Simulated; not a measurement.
# HfSi: a test of stability by relaxation

The task, for HfSi: disturb the structure and relax it again.

Program: an electronic-structure code. Level of theory: DFT PBE, scalar-relativistic, plane waves, PAW. These are calculated values, not measurements.

**1. Starting point**

Symmetry: Pnma, No. 62, orthorhombic system. Conventional cell: a = 6.897 Å, b = 3.795 Å, c = 5.248 Å, α = 90.00°, β = 90.00°, γ = 90.00°. Hf (site symmetry m) has 7 Si at 2.71 to 2.89 Å as nearest neighbours. Si (site symmetry m) has 2 Si at 2.47 Å and 7 Hf at 2.71 to 2.89 Å as nearest neighbours.

Coordinates:

```
Hf Si
1.0
     6.89674    0.00000    0.00000
     0.00000    3.79492    0.00000
     0.00000    0.00000    5.24797
Hf Si
4 4
Direct
  0.17573 0.25000 0.12642
  0.32427 0.75000 0.62642
  0.67573 0.25000 0.37358
  0.82427 0.75000 0.87358
  0.04313 0.25000 0.64011
  0.45687 0.75000 0.14011
  0.54313 0.25000 0.85989
  0.95687 0.75000 0.35989
```

This cell was relaxed beforehand with the same method: volume 17.17 Å³/atom, gap on the mesh none (metal).

**2. Zero of energy**

The reference gives a free energy of -65435.2042 eV, pressure 0.01 GPa, largest force 0.006 eV/Å and gap on the mesh none (metal). It was computed beforehand with the settings of the runs below.

**3. Breaking the symmetry**

Cell sheared at random, sigma 0.1, atoms nudged by 0.01 Å. Displacements in the unstrained cell, with the mean shift removed:

| atom | ux (Å) | uy (Å) | uz (Å) |
| --- | --- | --- | --- |
| Hf1 | 0.002 | 0.004 | -0.001 |
| Hf2 | 0.006 | -0.012 | 0.007 |
| Hf3 | -0.014 | 0.005 | -0.004 |
| Hf4 | 0.005 | 0.011 | -0.011 |
| Si5 | -0.019 | 0.000 | 0.019 |
| Si6 | 0.002 | 0.005 | -0.008 |
| Si7 | 0.014 | -0.015 | -0.002 |
| Si8 | 0.004 | 0.002 | -0.001 |

Strain (xx, yy, zz, yz, xz, xy; engineering shear): (-0.1194, 0.1616, -0.0422, 0.0509, 0.1360, -0.3415).

**4. Single point of the disturbed structure**

Contents of input.yaml:

```yaml
crystal:
  lattice:
    - [6.0736015582, -1.1775286111, 0.4689259926]
    - [-0.6479329098, 4.4081226747, 0.0965326847]
    - [0.3568219142, 0.1334943934, 5.0263242844]
  atoms:
    - { symbol: Hf, position: [0.1760521401, 0.2509726648, 0.1263095431] }
    - { symbol: Hf, position: [0.3252075269, 0.7468865418, 0.6276784882] }
    - { symbol: Hf, position: [0.6737334056, 0.2512539532, 0.3728686955] }
    - { symbol: Hf, position: [0.8249354352, 0.7529906183, 0.8715760835] }
    - { symbol: Si, position: [0.040329969, 0.2499272977, 0.6437436013] }
    - { symbol: Si, position: [0.4571221647, 0.7514193977, 0.1386121898] }
    - { symbol: Si, position: [0.5450987375, 0.2460868281, 0.8595849439] }
    - { symbol: Si, position: [0.9575206211, 0.7504626982, 0.3596264546] }
basis:
  ecutwfc: 420
kpoints:
  mp_grid: { grid: [6, 10, 6] }
hamiltonian:
  xc: pbe
scf:
  occupations: { method: gaussian, width: 0.15 }
output:
  forces: true
  stress: true
  eigenvalues: true
```

Run with:

```
dft run input.yaml --threads 2 --pin off --max-ram 5120MiB --backend cpu --events-out ev --progress --plain --runs-dir out
```

Standard output:

```text
Warning: RAYON_NUM_THREADS=2 ignored (pool sized by the plan → 2); use --threads N
Engine: dft, aarch64-unknown-linux-gnu
Pseudopotentials: kind: paw
Pseudopotential: Hf, paw, valence charge 26, recommended cutoff 420 eV (normal), Hf.paw
Pseudopotential: Si, paw, valence charge 4, recommended cutoff 420 eV (normal), Si.paw
Functional definition: PBE
  parameter kappa = 0.804
  parameter beta = 0.06672455060314922
  exchange = pbe_x(kappa = kappa, mu = beta*pi^2/3)
  correlation = pbe_c(beta = beta)
Crystal: 8 atoms, lattice volume = 129.839 Å³
Basis set: ecut = 420 eV, 2559 PW (Γ), exchange–correlation on 90×60×72 points (8 copies of the dense FFT grid, shifted against one another)
Bands: 72, of which v1, the nominal top of the filled ones, is band 60 counted from 1 (59 counted from 0)
Symmetry: 1 space group operations
Space group: P1 (ITA 1), of the structure as read, at distance tolerance 5.1e-5 Å
k-points: 184 of 360 (time reversal used)
Non-local potential: Hf, projectors of the file, l = 0: 3, l = 1: 2, l = 2: 2, l = 3: 3
Non-local potential: Si, projectors of the file, l = 0: 2, l = 1: 2, l = 2: 2
PAW form: soft (Blöchl's): semilocal exchange-correlation on the pseudo side does not see the compensation charge
PAW one-centre angular grid: Hf, 590 points (default); XC on 64 Gauss nodes
PAW one-centre angular grid: Si, 110 points (default); XC on 64 Gauss nodes
Initial density: superposition of atomic densities (neutral atoms: chi_scale 0, normalization atom), corrected by the library's trained network
Initial wavefunctions: pseudopotential atomic-orbital guess
Functional: x = pbe(κ = 0.804, μ = 0.2195149727645171), c = pbe(β = 0.06672455060314922)
SCF iter   1: F=—  HF=-65426.394176 eV  |F-HF|=—  |Δ(HF+E_count)|=         —  Δρ=4.97e-3  dr2=2.81e-2  ethr=1.77e-3  ⟨swp⟩=5.7  Hψ=46393  notcnv=0
preconditioner: auto → Kerker (q_TF=auto, 2.693 Å⁻¹)  [metal: Δε(μ)=0.007 eV  Ē_g=15.834 eV  σ=0.150 eV  W_gap=0.03  n_scr=42 (ndim 8)  ℏωp=34.5 eV  f_vac=0.000  D(μ)=4.80/eV (n_scr^D=36)]
SCF iter   2: F=—  HF=-65426.391050 eV  |F-HF|=—  |Δ(HF+E_count)|=   3.13e-3  Δρ=3.07e-3  dr2=1.11e-2  ethr=2.34e-5  ⟨swp⟩=2.0  Hψ=15930  notcnv=0
SCF iter   3: F=—  HF=-65426.390154 eV  |F-HF|=—  |Δ(HF+E_count)|=   8.96e-4  Δρ=7.45e-4  dr2=7.77e-4  ethr=9.21e-6  ⟨swp⟩=2.2  Hψ=23200  notcnv=0
SCF iter   4: F=—  HF=-65426.389282 eV  |F-HF|=—  |Δ(HF+E_count)|=   8.72e-4  Δρ=3.50e-4  dr2=1.52e-4  ethr=6.48e-7  ⟨swp⟩=2.0  Hψ=23209  notcnv=0
SCF iter   5: F=—  HF=-65426.389272 eV  |F-HF|=—  |Δ(HF+E_count)|=   1.01e-5  Δρ=1.15e-4  dr2=1.74e-5  ethr=1.26e-7  ⟨swp⟩=2.0  Hψ=23181  notcnv=0
SCF iter   6: F=—  HF=-65426.389206 eV  |F-HF|=—  |Δ(HF+E_count)|=   6.60e-5  Δρ=5.92e-5  dr2=6.24e-6  ethr=1.45e-8  ⟨swp⟩=2.0  Hψ=23587  notcnv=0
SCF iter   7: F=—  HF=-65426.389200 eV  |F-HF|=—  |Δ(HF+E_count)|=   5.90e-6  Δρ=2.24e-5  dr2=9.29e-7  ethr=5.20e-9  ⟨swp⟩=2.0  Hψ=23579  notcnv=0
SCF iter   8: F=-65426.389200 eV  HF=-65426.389200 eV  |F-HF|=2.78e-8  |Δ(HF+E_count)|=   1.49e-7  Δρ=4.90e-6  dr2=5.19e-8  ethr=8.33e-11  ⟨swp⟩=8.6  Hψ=64223  notcnv=0
SCF 1 converged in 8 iterations: F = -65426.389200 eV  dr2 = 5.19e-8
SCF converged after 8 iterations
Free energy (F): -65426.389200 eV
Harris-Foulkes:  -65426.389200 eV  (|F-HF|=2.78e-8)
Internal energy: -65426.334949 eV  (E = F + TS)
E sigma→0 (E₀):  -65426.362075 eV
Entropy (-TS):   -0.054250 eV (-6.781 meV/atom)
Fermi energy:    18.181061 eV
--- Per-component energies (eV) ---
  E_band       = 213.133840
  E_kinetic    = 1909.807898
  E_local      = -23168.069162  (includes V_loc(G=0)·N_el)
  E_nonlocal   = -4863.398869
  E_hartree    = 10976.098189
  E_xc         = -1441.755893
  E_vxc        = -1279.319523  (∫ρ·V_xc dr)
  E_paw        = -29770.586527  (= ΣΔE_a)
  E_vpaw       = 5661.917057  (= ΣTr[D̂ρ^β])
  E_aug_tail   = 0.000021  (compensation charges beyond the density's cutoff)
  E_ewald      = -19068.430607
  E_smearing   = -0.054250  (= −TS)
  E_closure    = -0.000000  (closes the sum)
  Σ components = -65426.389200   (vs F -65426.389200, Δ=0.00e0)
--- Forces (eV/Å), atoms counted from 1 ---
  atom   1  Hf    -0.74095706     0.39492420    -1.26503693
  atom   2  Hf     0.32959699     1.76969032     1.31174023
  atom   3  Hf    -0.19710866    -1.64184270    -1.51415690
  atom   4  Hf     0.50510698    -1.00710119     1.57295484
  atom   5  Si    -0.57130186    -0.08329427    -0.78470663
  atom   6  Si    -0.03521003     2.40341101    -0.11929932
  atom   7  Si     0.05219425    -2.19854988     0.38666937
  atom   8  Si     0.65768351     0.36276206     0.41183501
  max |Σ_I F_I| component: 4.12e-6 eV/Å
--- Stress (GPa, compression-positive) ---
       31.714486      37.440546     -13.845835
       37.440546      40.835767      -5.641005
      -13.845835      -5.641006      26.211618
  P = ⅓ Tr σ = 32.9206 GPa (329.206 kbar)
--- Band table (eV; the first three rows and the last of 184) ---
  k-point 0: bands = ["-43.1910", "-43.1096", "-42.9863", "-42.9594", "-12.4891", "-12.1447", "-12.1030", "-12.0521", "-11.9906", "-11.9249", "-11.8893", "-11.7979", "-11.7788", "-11.7310", "-11.6055", "-11.4879", "6.5091", "6.8199", "6.8252", "6.8281", "6.8457", "6.8522", "6.8573", "6.8624", "6.8715", "6.8782", "6.8803", "6.8868", "6.8973", "6.9269", "6.9395", "6.9934", "7.0085", "7.0122", "7.0183", "7.0263", "7.0329", "7.0374", "7.0454", "7.0548", "7.0566", "7.0619", "7.0733", "7.0846", "7.1165", "9.6252", "10.7558", "12.0972", "13.2626", "13.3702", "14.4494", "14.6724", "15.3166", "15.4130", "15.9327", "16.2613", "16.8470", "17.2507", "17.4790", "18.2019", "18.5625", "19.0555", "19.1793", "19.7308", "19.7385", "20.6981", "21.0223", "21.3427", "21.6802", "22.1945", "22.7523", "22.8371"]
  k-point 1: bands = ["-43.1907", "-43.1099", "-42.9863", "-42.9595", "-12.4897", "-12.1638", "-12.0715", "-12.0468", "-11.9827", "-11.9339", "-11.8963", "-11.7997", "-11.7810", "-11.7409", "-11.6052", "-11.4889", "6.6672", "6.8201", "6.8256", "6.8278", "6.8459", "6.8523", "6.8575", "6.8616", "6.8709", "6.8783", "6.8837", "6.8878", "6.8976", "6.9264", "6.9472", "6.9939", "7.0084", "7.0124", "7.0192", "7.0267", "7.0336", "7.0375", "7.0458", "7.0539", "7.0565", "7.0607", "7.0760", "7.0856", "7.1428", "9.4292", "10.9752", "12.3112", "12.9112", "13.2810", "14.2097", "14.7052", "15.0908", "15.5891", "16.0038", "16.2292", "17.0451", "17.4327", "17.6764", "17.7803", "18.7062", "18.8887", "19.2731", "19.5246", "19.5827", "20.3005", "20.5718", "21.4666", "21.8802", "22.3666", "22.5501", "23.0434"]
  k-point 2: bands = ["-43.1900", "-43.1103", "-42.9864", "-42.9596", "-12.4913", "-12.1807", "-12.0400", "-12.0212", "-11.9748", "-11.9414", "-11.9003", "-11.8073", "-11.7926", "-11.7708", "-11.6049", "-11.4870", "6.8204", "6.8262", "6.8270", "6.8404", "6.8462", "6.8531", "6.8578", "6.8630", "6.8696", "6.8779", "6.8860", "6.8957", "6.9106", "6.9256", "6.9915", "7.0006", "7.0086", "7.0128", "7.0238", "7.0280", "7.0348", "7.0378", "7.0467", "7.0520", "7.0563", "7.0594", "7.0818", "7.0874", "7.4367", "8.9199", "11.3934", "12.2723", "12.9072", "13.3866", "13.8259", "14.2626", "14.9928", "15.5004", "15.9019", "16.2984", "17.2985", "17.4025", "17.7613", "17.9278", "18.3555", "18.8676", "19.0981", "19.3734", "19.5273", "20.1212", "20.7622", "21.1681", "21.8924", "22.0526", "22.7383", "23.0620"]
  k-point 183: bands = ["-43.1884", "-43.1110", "-42.9867", "-42.9597", "-12.5047", "-12.1437", "-12.1361", "-12.1237", "-11.9360", "-11.8924", "-11.8405", "-11.8311", "-11.8098", "-11.7498", "-11.6184", "-11.4766", "6.8206", "6.8250", "6.8284", "6.8427", "6.8536", "6.8540", "6.8605", "6.8645", "6.8693", "6.8766", "6.8864", "6.8995", "6.9191", "6.9269", "6.9930", "7.0055", "7.0098", "7.0173", "7.0258", "7.0329", "7.0357", "7.0394", "7.0493", "7.0547", "7.0559", "7.0616", "7.0856", "7.0895", "9.3532", "9.6837", "9.9783", "10.0451", "13.1883", "13.5268", "13.7153", "14.4326", "15.2805", "15.5853", "15.9582", "16.3282", "16.5697", "16.8850", "17.1334", "18.0144", "18.9673", "19.6007", "20.2074", "20.3805", "20.5511", "20.6093", "21.0321", "21.3278", "21.8039", "21.9918", "22.3000", "22.3123"]
```

It took 85 s on 2 threads of Arm Neoverse V2, shared host; peak memory 1.2 GiB.

(Part 1 of 2 ends here.)
